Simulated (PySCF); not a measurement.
# Ge, Ge⁺, Ge²⁺, Ge³⁺: ionisation energies in x2c-TZVPPall plus 1 even-tempered diffuse shell per l, part 3 of 4

Aim: the ionisation energy of germanium from differences of total energies, at each level of theory, and how far each lands from the tabulated value where there is one.

PySCF 2.14.0; x2c-TZVPPall plus 1 even-tempered diffuse shell per l, scalar relativity by spin-free X2C-1e. The scripts are equivalent inputs of a driver's runs. The steps go on from the part before.

## (6) Ge²⁺

#### UHF

File input.py:

```python
from pyscf import gto, scf, dft, mp, cc
import basis_set_exchange as bse
mol = gto.M(atom="Ge 0 0 0", charge=2, spin=0, symmetry="D2h",
            basis=gto.basis.parse(bse.get_basis("x2c-TZVPPall", elements=["Ge"], fmt="nwchem", augment_diffuse=1)),
            nucmod="G")
mf = scf.UHF(mol).sfx2c1e()
mf.irrep_nelec = {'Ag': (6, 6), 'B1g': (1, 1), 'B2g': (1, 1), 'B3g': (1, 1), 'B1u': (2, 2), 'B2u': (2, 2), 'B3u': (2, 2)}
mf.kernel()
```

Log:

```text
damping factor = 0
level_shift factor = 0
DIIS = <class 'pyscf.scf.diis.CDIIS'>
diis_start_cycle = 1
diis_space = 10
diis_damp = 0
SCF conv_tol = 1e-09
SCF conv_tol_grad = None
number electrons alpha = 15  beta = 15
cycle= 1 E= -2096.21789532085  delta_E= -8.19e-12  |g|= 2.51e-06  |ddm|= 6.51e-06
converged SCF energy = -2096.21789532085  <S^2> = -2.1316282e-14  2S+1 = 1
```

CPU time 0.2 s on a shared host, the integrals not counted.

Orbital energies by shell (radii are means over both spins):

```
shell  electrons  mean orbital energy (eV)  spread (eV)  rms radius (bohr)
   1s          2                  -11199.7            0             0.0542
   2s          2                   -1474.1            0              0.227
   2p          6                   -1286.1            0              0.203
   3s          2                   -221.51            0              0.667
   3p          6                   -161.68            0              0.701
   3d         10                   -63.476            0              0.809
   4s          2                   -32.440            0               2.13
```

⟨S²⟩ = 0.000, ⟨L²⟩ = 0.00.

#### LDA

input.py, as changed from the run before:

```diff
@@ -5,3 +5,3 @@
             nucmod="G")
-mf = scf.UHF(mol).sfx2c1e()
+mf = dft.UKS(mol, xc="LDA,VWN").sfx2c1e()
 mf.irrep_nelec = {'Ag': (6, 6), 'B1g': (1, 1), 'B2g': (1, 1), 'B3g': (1, 1), 'B1u': (2, 2), 'B2u': (2, 2), 'B3u': (2, 2)}
```

Log:

```text
damping factor = 0
level_shift factor = 0
DIIS = <class 'pyscf.scf.diis.CDIIS'>
diis_start_cycle = 1
diis_space = 10
diis_damp = 0
SCF conv_tol = 1e-09
SCF conv_tol_grad = None
number electrons alpha = 15  beta = 15
XC functionals = LDA,VWN
    P. A. M. Dirac.,  Math. Proc. Cambridge Philos. Soc. 26, 376 (1930)
    F. Bloch.,  Z. Phys. 57, 545 (1929)
    S. H. Vosko, L. Wilk, and M. Nusair.,  Can. J. Phys. 58, 1200 (1980)
cycle= 1 E= -2094.53725478605  delta_E= -0.00918  |g|= 0.28  |ddm|= 0.295
cycle= 2 E= -2094.53160684325  delta_E= 0.00565  |g|= 0.35  |ddm|= 0.207
cycle= 3 E= -2094.54635703984  delta_E= -0.0148  |g|= 0.00201  |ddm|= 0.12
cycle= 4 E= -2094.54635754619  delta_E= -5.06e-07  |g|= 2.85e-05  |ddm|= 0.000812
cycle= 5 E= -2094.54635754635  delta_E= -1.59e-10  |g|= 1.91e-06  |ddm|= 2.84e-05
converged SCF energy = -2094.54635754635  <S^2> = -1.9539925e-14  2S+1 = 1
```

CPU time 0.38 s on a shared host, the integrals not counted.

#### PBE

input.py, as changed from the run before:

```diff
@@ -5,3 +5,3 @@
             nucmod="G")
-mf = dft.UKS(mol, xc="LDA,VWN").sfx2c1e()
+mf = dft.UKS(mol, xc="PBE").sfx2c1e()
 mf.irrep_nelec = {'Ag': (6, 6), 'B1g': (1, 1), 'B2g': (1, 1), 'B3g': (1, 1), 'B1u': (2, 2), 'B2u': (2, 2), 'B3u': (2, 2)}
```

Log:

```text
damping factor = 0
level_shift factor = 0
DIIS = <class 'pyscf.scf.diis.CDIIS'>
diis_start_cycle = 1
diis_space = 10
diis_damp = 0
SCF conv_tol = 1e-09
SCF conv_tol_grad = None
number electrons alpha = 15  beta = 15
XC functionals = PBE
    J. P. Perdew, K. Burke, and M. Ernzerhof.,  Phys. Rev. Lett. 77, 3865 (1996)
    J. P. Perdew, K. Burke, and M. Ernzerhof.,  Phys. Rev. Lett. 78, 1396 (1997)
    J. P. Perdew, K. Burke, and M. Ernzerhof.,  Phys. Rev. Lett. 77, 3865 (1996)
    J. P. Perdew, K. Burke, and M. Ernzerhof.,  Phys. Rev. Lett. 78, 1396 (1997)
cycle= 1 E= -2097.54941243647  delta_E= -0.00803  |g|= 0.229  |ddm|= 0.247
cycle= 2 E= -2097.54573817043  delta_E= 0.00367  |g|= 0.285  |ddm|= 0.171
cycle= 3 E= -2097.55560990046  delta_E= -0.00987  |g|= 0.0011  |ddm|= 0.0987
cycle= 4 E= -2097.5556100585  delta_E= -1.58e-07  |g|= 3.37e-05  |ddm|= 0.000564
cycle= 5 E= -2097.5556100587  delta_E= -2.08e-10  |g|= 1.41e-06  |ddm|= 3.32e-05
converged SCF energy = -2097.5556100587  <S^2> = -2.3092639e-14  2S+1 = 1
```

It used 0.64 s of CPU time after the integrals (shared host).

#### PBE0

input.py, as changed from the run before:

```diff
@@ -5,3 +5,3 @@
             nucmod="G")
-mf = dft.UKS(mol, xc="PBE").sfx2c1e()
+mf = dft.UKS(mol, xc="PBE0").sfx2c1e()
 mf.irrep_nelec = {'Ag': (6, 6), 'B1g': (1, 1), 'B2g': (1, 1), 'B3g': (1, 1), 'B1u': (2, 2), 'B2u': (2, 2), 'B3u': (2, 2)}
```

Log:

```text
damping factor = 0
level_shift factor = 0
DIIS = <class 'pyscf.scf.diis.CDIIS'>
diis_start_cycle = 1
diis_space = 10
diis_damp = 0
SCF conv_tol = 1e-09
SCF conv_tol_grad = None
number electrons alpha = 15  beta = 15
XC functionals = PBE0
    C. Adamo and V. Barone.,  J. Chem. Phys. 110, 6158 (1999)
    M. Ernzerhof and G. E. Scuseria.,  J. Chem. Phys. 110, 5029 (1999)
cycle= 1 E= -2097.58016095833  delta_E= -0.00578  |g|= 0.13  |ddm|= 0.185
cycle= 2 E= -2097.57990791241  delta_E= 0.000253  |g|= 0.135  |ddm|= 0.101
cycle= 3 E= -2097.58208255565  delta_E= -0.00217  |g|= 0.00185  |ddm|= 0.047
cycle= 4 E= -2097.58208295001  delta_E= -3.94e-07  |g|= 3.87e-05  |ddm|= 0.00118
cycle= 5 E= -2097.5820829502  delta_E= -1.86e-10  |g|= 2.99e-07  |ddm|= 1.31e-05
converged SCF energy = -2097.5820829502  <S^2> = -1.9539925e-14  2S+1 = 1
```

CPU time 0.71 s on a shared host, the integrals not counted.

#### r2SCAN

input.py, as changed from the run before:

```diff
@@ -5,3 +5,3 @@
             nucmod="G")
-mf = dft.UKS(mol, xc="PBE0").sfx2c1e()
+mf = dft.UKS(mol, xc="R2SCAN").sfx2c1e()
 mf.irrep_nelec = {'Ag': (6, 6), 'B1g': (1, 1), 'B2g': (1, 1), 'B3g': (1, 1), 'B1u': (2, 2), 'B2u': (2, 2), 'B3u': (2, 2)}
```

Log:

```text
damping factor = 0
level_shift factor = 0
DIIS = <class 'pyscf.scf.diis.CDIIS'>
diis_start_cycle = 1
diis_space = 10
diis_damp = 0
SCF conv_tol = 1e-09
SCF conv_tol_grad = None
number electrons alpha = 15  beta = 15
XC functionals = R2SCAN
    J. W. Furness, A. D. Kaplan, J. Ning, J. P. Perdew, and J. Sun.,  J. Phys. Chem. Lett. 11, 8208-8215 (2020)
    J. W. Furness, A. D. Kaplan, J. Ning, J. P. Perdew, and J. Sun.,  J. Phys. Chem. Lett. 11, 9248-9248 (2020)
    J. W. Furness, A. D. Kaplan, J. Ning, J. P. Perdew, and J. Sun.,  J. Phys. Chem. Lett. 11, 8208-8215 (2020)
    J. W. Furness, A. D. Kaplan, J. Ning, J. P. Perdew, and J. Sun.,  J. Phys. Chem. Lett. 11, 9248-9248 (2020)
cycle= 1 E= -2097.81004812931  delta_E= -0.00835  |g|= 0.151  |ddm|= 0.21
cycle= 2 E= -2097.80900174103  delta_E= 0.00105  |g|= 0.177  |ddm|= 0.127
cycle= 3 E= -2097.81282951186  delta_E= -0.00383  |g|= 0.000914  |ddm|= 0.0589
cycle= 4 E= -2097.81282979801  delta_E= -2.86e-07  |g|= 6.16e-05  |ddm|= 0.00245
cycle= 5 E= -2097.81282979881  delta_E= -8.03e-10  |g|= 1.19e-05  |ddm|= 3.79e-05
converged SCF energy = -2097.81282979881  <S^2> = -2.1316282e-14  2S+1 = 1
```

It used 1.3 s of CPU time after the integrals (shared host).

#### r2SCAN0

input.py, as changed from the run before:

```diff
@@ -5,3 +5,3 @@
             nucmod="G")
-mf = dft.UKS(mol, xc="R2SCAN").sfx2c1e()
+mf = dft.UKS(mol, xc="HYB_MGGA_XC_R2SCAN0").sfx2c1e()
 mf.irrep_nelec = {'Ag': (6, 6), 'B1g': (1, 1), 'B2g': (1, 1), 'B3g': (1, 1), 'B1u': (2, 2), 'B2u': (2, 2), 'B3u': (2, 2)}
```

Log:

```text
damping factor = 0
level_shift factor = 0
DIIS = <class 'pyscf.scf.diis.CDIIS'>
diis_start_cycle = 1
diis_space = 10
diis_damp = 0
SCF conv_tol = 1e-09
SCF conv_tol_grad = None
number electrons alpha = 15  beta = 15
XC functionals = HYB_MGGA_XC_R2SCAN0
    M. Bursch, H. Neugebauer, S. Ehlert, and S. Grimme.,  J. Chem. Phys. 156, 134105 (2022)
cycle= 1 E= -2097.78057300494  delta_E= -0.00539  |g|= 0.0894  |ddm|= 0.164
cycle= 2 E= -2097.78059424409  delta_E= -2.12e-05  |g|= 0.0881  |ddm|= 0.0809
cycle= 3 E= -2097.78152143758  delta_E= -0.000927  |g|= 0.0018  |ddm|= 0.0295
cycle= 4 E= -2097.78152213263  delta_E= -6.95e-07  |g|= 7.31e-05  |ddm|= 0.00347
cycle= 5 E= -2097.7815221335  delta_E= -8.66e-10  |g|= 1.2e-06  |ddm|= 5.82e-05
converged SCF energy = -2097.7815221335  <S^2> = -2.3092639e-14  2S+1 = 1
```

It used 1.4 s of CPU time after the integrals (shared host).

#### BLYP

input.py, as changed from the run before:

```diff
@@ -5,3 +5,3 @@
             nucmod="G")
-mf = dft.UKS(mol, xc="HYB_MGGA_XC_R2SCAN0").sfx2c1e()
+mf = dft.UKS(mol, xc="BLYP").sfx2c1e()
 mf.irrep_nelec = {'Ag': (6, 6), 'B1g': (1, 1), 'B2g': (1, 1), 'B3g': (1, 1), 'B1u': (2, 2), 'B2u': (2, 2), 'B3u': (2, 2)}
```

Log:

```text
damping factor = 0
level_shift factor = 0
DIIS = <class 'pyscf.scf.diis.CDIIS'>
diis_start_cycle = 1
diis_space = 10
diis_damp = 0
SCF conv_tol = 1e-09
SCF conv_tol_grad = None
number electrons alpha = 15  beta = 15
XC functionals = BLYP
    A. D. Becke.,  Phys. Rev. A 38, 3098 (1988)
    C. Lee, W. Yang, and R. G. Parr.,  Phys. Rev. B 37, 785 (1988)
    B. Miehlich, A. Savin, H. Stoll, and H. Preuss.,  Chem. Phys. Lett. 157, 200 (1989)
cycle= 1 E= -2097.951381318  delta_E= -0.00795  |g|= 0.25  |ddm|= 0.248
cycle= 2 E= -2097.9467605883  delta_E= 0.00462  |g|= 0.315  |ddm|= 0.183
cycle= 3 E= -2097.95879485612  delta_E= -0.012  |g|= 0.000853  |ddm|= 0.108
cycle= 4 E= -2097.95879495921  delta_E= -1.03e-07  |g|= 3.38e-05  |ddm|= 0.000811
cycle= 5 E= -2097.95879495953  delta_E= -3.13e-10  |g|= 7.44e-06  |ddm|= 6.53e-05
converged SCF energy = -2097.95879495953  <S^2> = -2.3092639e-14  2S+1 = 1
```

CPU time 0.65 s on a shared host, the integrals not counted.

#### PBEsol

input.py, as changed from the run before:

```diff
@@ -5,3 +5,3 @@
             nucmod="G")
-mf = dft.UKS(mol, xc="BLYP").sfx2c1e()
+mf = dft.UKS(mol, xc="PBEsol").sfx2c1e()
 mf.irrep_nelec = {'Ag': (6, 6), 'B1g': (1, 1), 'B2g': (1, 1), 'B3g': (1, 1), 'B1u': (2, 2), 'B2u': (2, 2), 'B3u': (2, 2)}
```

Log:

```text
damping factor = 0
level_shift factor = 0
DIIS = <class 'pyscf.scf.diis.CDIIS'>
diis_start_cycle = 1
diis_space = 10
diis_damp = 0
SCF conv_tol = 1e-09
SCF conv_tol_grad = None
number electrons alpha = 15  beta = 15
XC functionals = PBEsol
    J. P. Perdew, A. Ruzsinszky, G. I. Csonka, O. A. Vydrov, G. E. Scuseria, L. A. Constantin, X. Zhou, and K. Burke.,  Phys. Rev. Lett. 100, 136406 (2008)
    J. P. Perdew, A. Ruzsinszky, G. I. Csonka, O. A. Vydrov, G. E. Scuseria, L. A. Constantin, X. Zhou, and K. Burke.,  Phys. Rev. Lett. 100, 136406 (2008)
cycle= 1 E= -2095.98124754905  delta_E= -0.0084  |g|= 0.252  |ddm|= 0.268
cycle= 2 E= -2095.97680714644  delta_E= 0.00444  |g|= 0.313  |ddm|= 0.19
cycle= 3 E= -2095.98870807079  delta_E= -0.0119  |g|= 0.00162  |ddm|= 0.109
cycle= 4 E= -2095.98870840112  delta_E= -3.3e-07  |g|= 2.2e-05  |ddm|= 0.00067
cycle= 5 E= -2095.98870840121  delta_E= -9.46e-11  |g|= 1.29e-06  |ddm|= 2.14e-05
converged SCF energy = -2095.98870840121  <S^2> = -2.1316282e-14  2S+1 = 1
```

It used 0.64 s of CPU time after the integrals (shared host).

#### B3LYP

input.py, as changed from the run before:

```diff
@@ -5,3 +5,3 @@
             nucmod="G")
-mf = dft.UKS(mol, xc="PBEsol").sfx2c1e()
+mf = dft.UKS(mol, xc="B3LYP").sfx2c1e()
 mf.irrep_nelec = {'Ag': (6, 6), 'B1g': (1, 1), 'B2g': (1, 1), 'B3g': (1, 1), 'B1u': (2, 2), 'B2u': (2, 2), 'B3u': (2, 2)}
```

Log:

```text
damping factor = 0
level_shift factor = 0
DIIS = <class 'pyscf.scf.diis.CDIIS'>
diis_start_cycle = 1
diis_space = 10
diis_damp = 0
SCF conv_tol = 1e-09
SCF conv_tol_grad = None
number electrons alpha = 15  beta = 15
XC functionals = B3LYP
    P. J. Stephens, F. J. Devlin, C. F. Chabalowski, and M. J. Frisch.,  J. Phys. Chem. 98, 11623 (1994)
cycle= 1 E= -2097.89227060621  delta_E= -0.00665  |g|= 0.163  |ddm|=  0.2
cycle= 2 E= -2097.89153202111  delta_E= 0.000739  |g|= 0.178  |ddm|= 0.121
cycle= 3 E= -2097.89530793219  delta_E= -0.00378  |g|= 0.00173  |ddm|= 0.0614
cycle= 4 E= -2097.89530827772  delta_E= -3.46e-07  |g|= 3.97e-05  |ddm|= 0.000786
cycle= 5 E= -2097.89530827791  delta_E= -1.97e-10  |g|= 4.63e-07  |ddm|= 1.47e-05
converged SCF energy = -2097.89530827791  <S^2> = -2.3092639e-14  2S+1 = 1
```

It used 0.74 s of CPU time after the integrals (shared host).

## (7) Ge²⁺, continued

#### MP2 (valence)

input.py, as its differences from that of step 6:

```diff
@@ -5,4 +5,5 @@
             nucmod="G")
-mf = dft.UKS(mol, xc="B3LYP").sfx2c1e()
+mf = scf.UHF(mol).sfx2c1e()
 mf.irrep_nelec = {'Ag': (6, 6), 'B1g': (1, 1), 'B2g': (1, 1), 'B3g': (1, 1), 'B1u': (2, 2), 'B2u': (2, 2), 'B3u': (2, 2)}
 mf.kernel()
+mp.UMP2(mf, frozen=14).kernel()
```

The driver printed no log here.

CPU time 0.05 s on a shared host, the integrals not counted.

With 2 electrons correlated, the MP2 correlation energy is -0.02801 hartree (0.00000 same spin, -0.02801 opposite spin); the SCS form gives -0.03362. Largest pairs of shells: 4s-4s -0.0280.

#### MP2 (valence and next inner shell)

input.py, as changed from the run before:

```diff
@@ -8,2 +8,2 @@
 mf.kernel()
-mp.UMP2(mf, frozen=14).kernel()
+mp.UMP2(mf, frozen=5).kernel()
```

No log was kept for this step.

CPU time 0.13 s on a shared host, the integrals not counted.

With 20 electrons correlated, the MP2 correlation energy is -0.29969 hartree (-0.09330 same spin, -0.20639 opposite spin); the SCS form gives -0.27877. Largest pairs of shells: 3d-3d -0.1074, 3p-3d -0.0856, 4s-4s -0.0280, 3p-3p -0.0219, 3d-4s -0.0210.

[end of part 3 of 4]
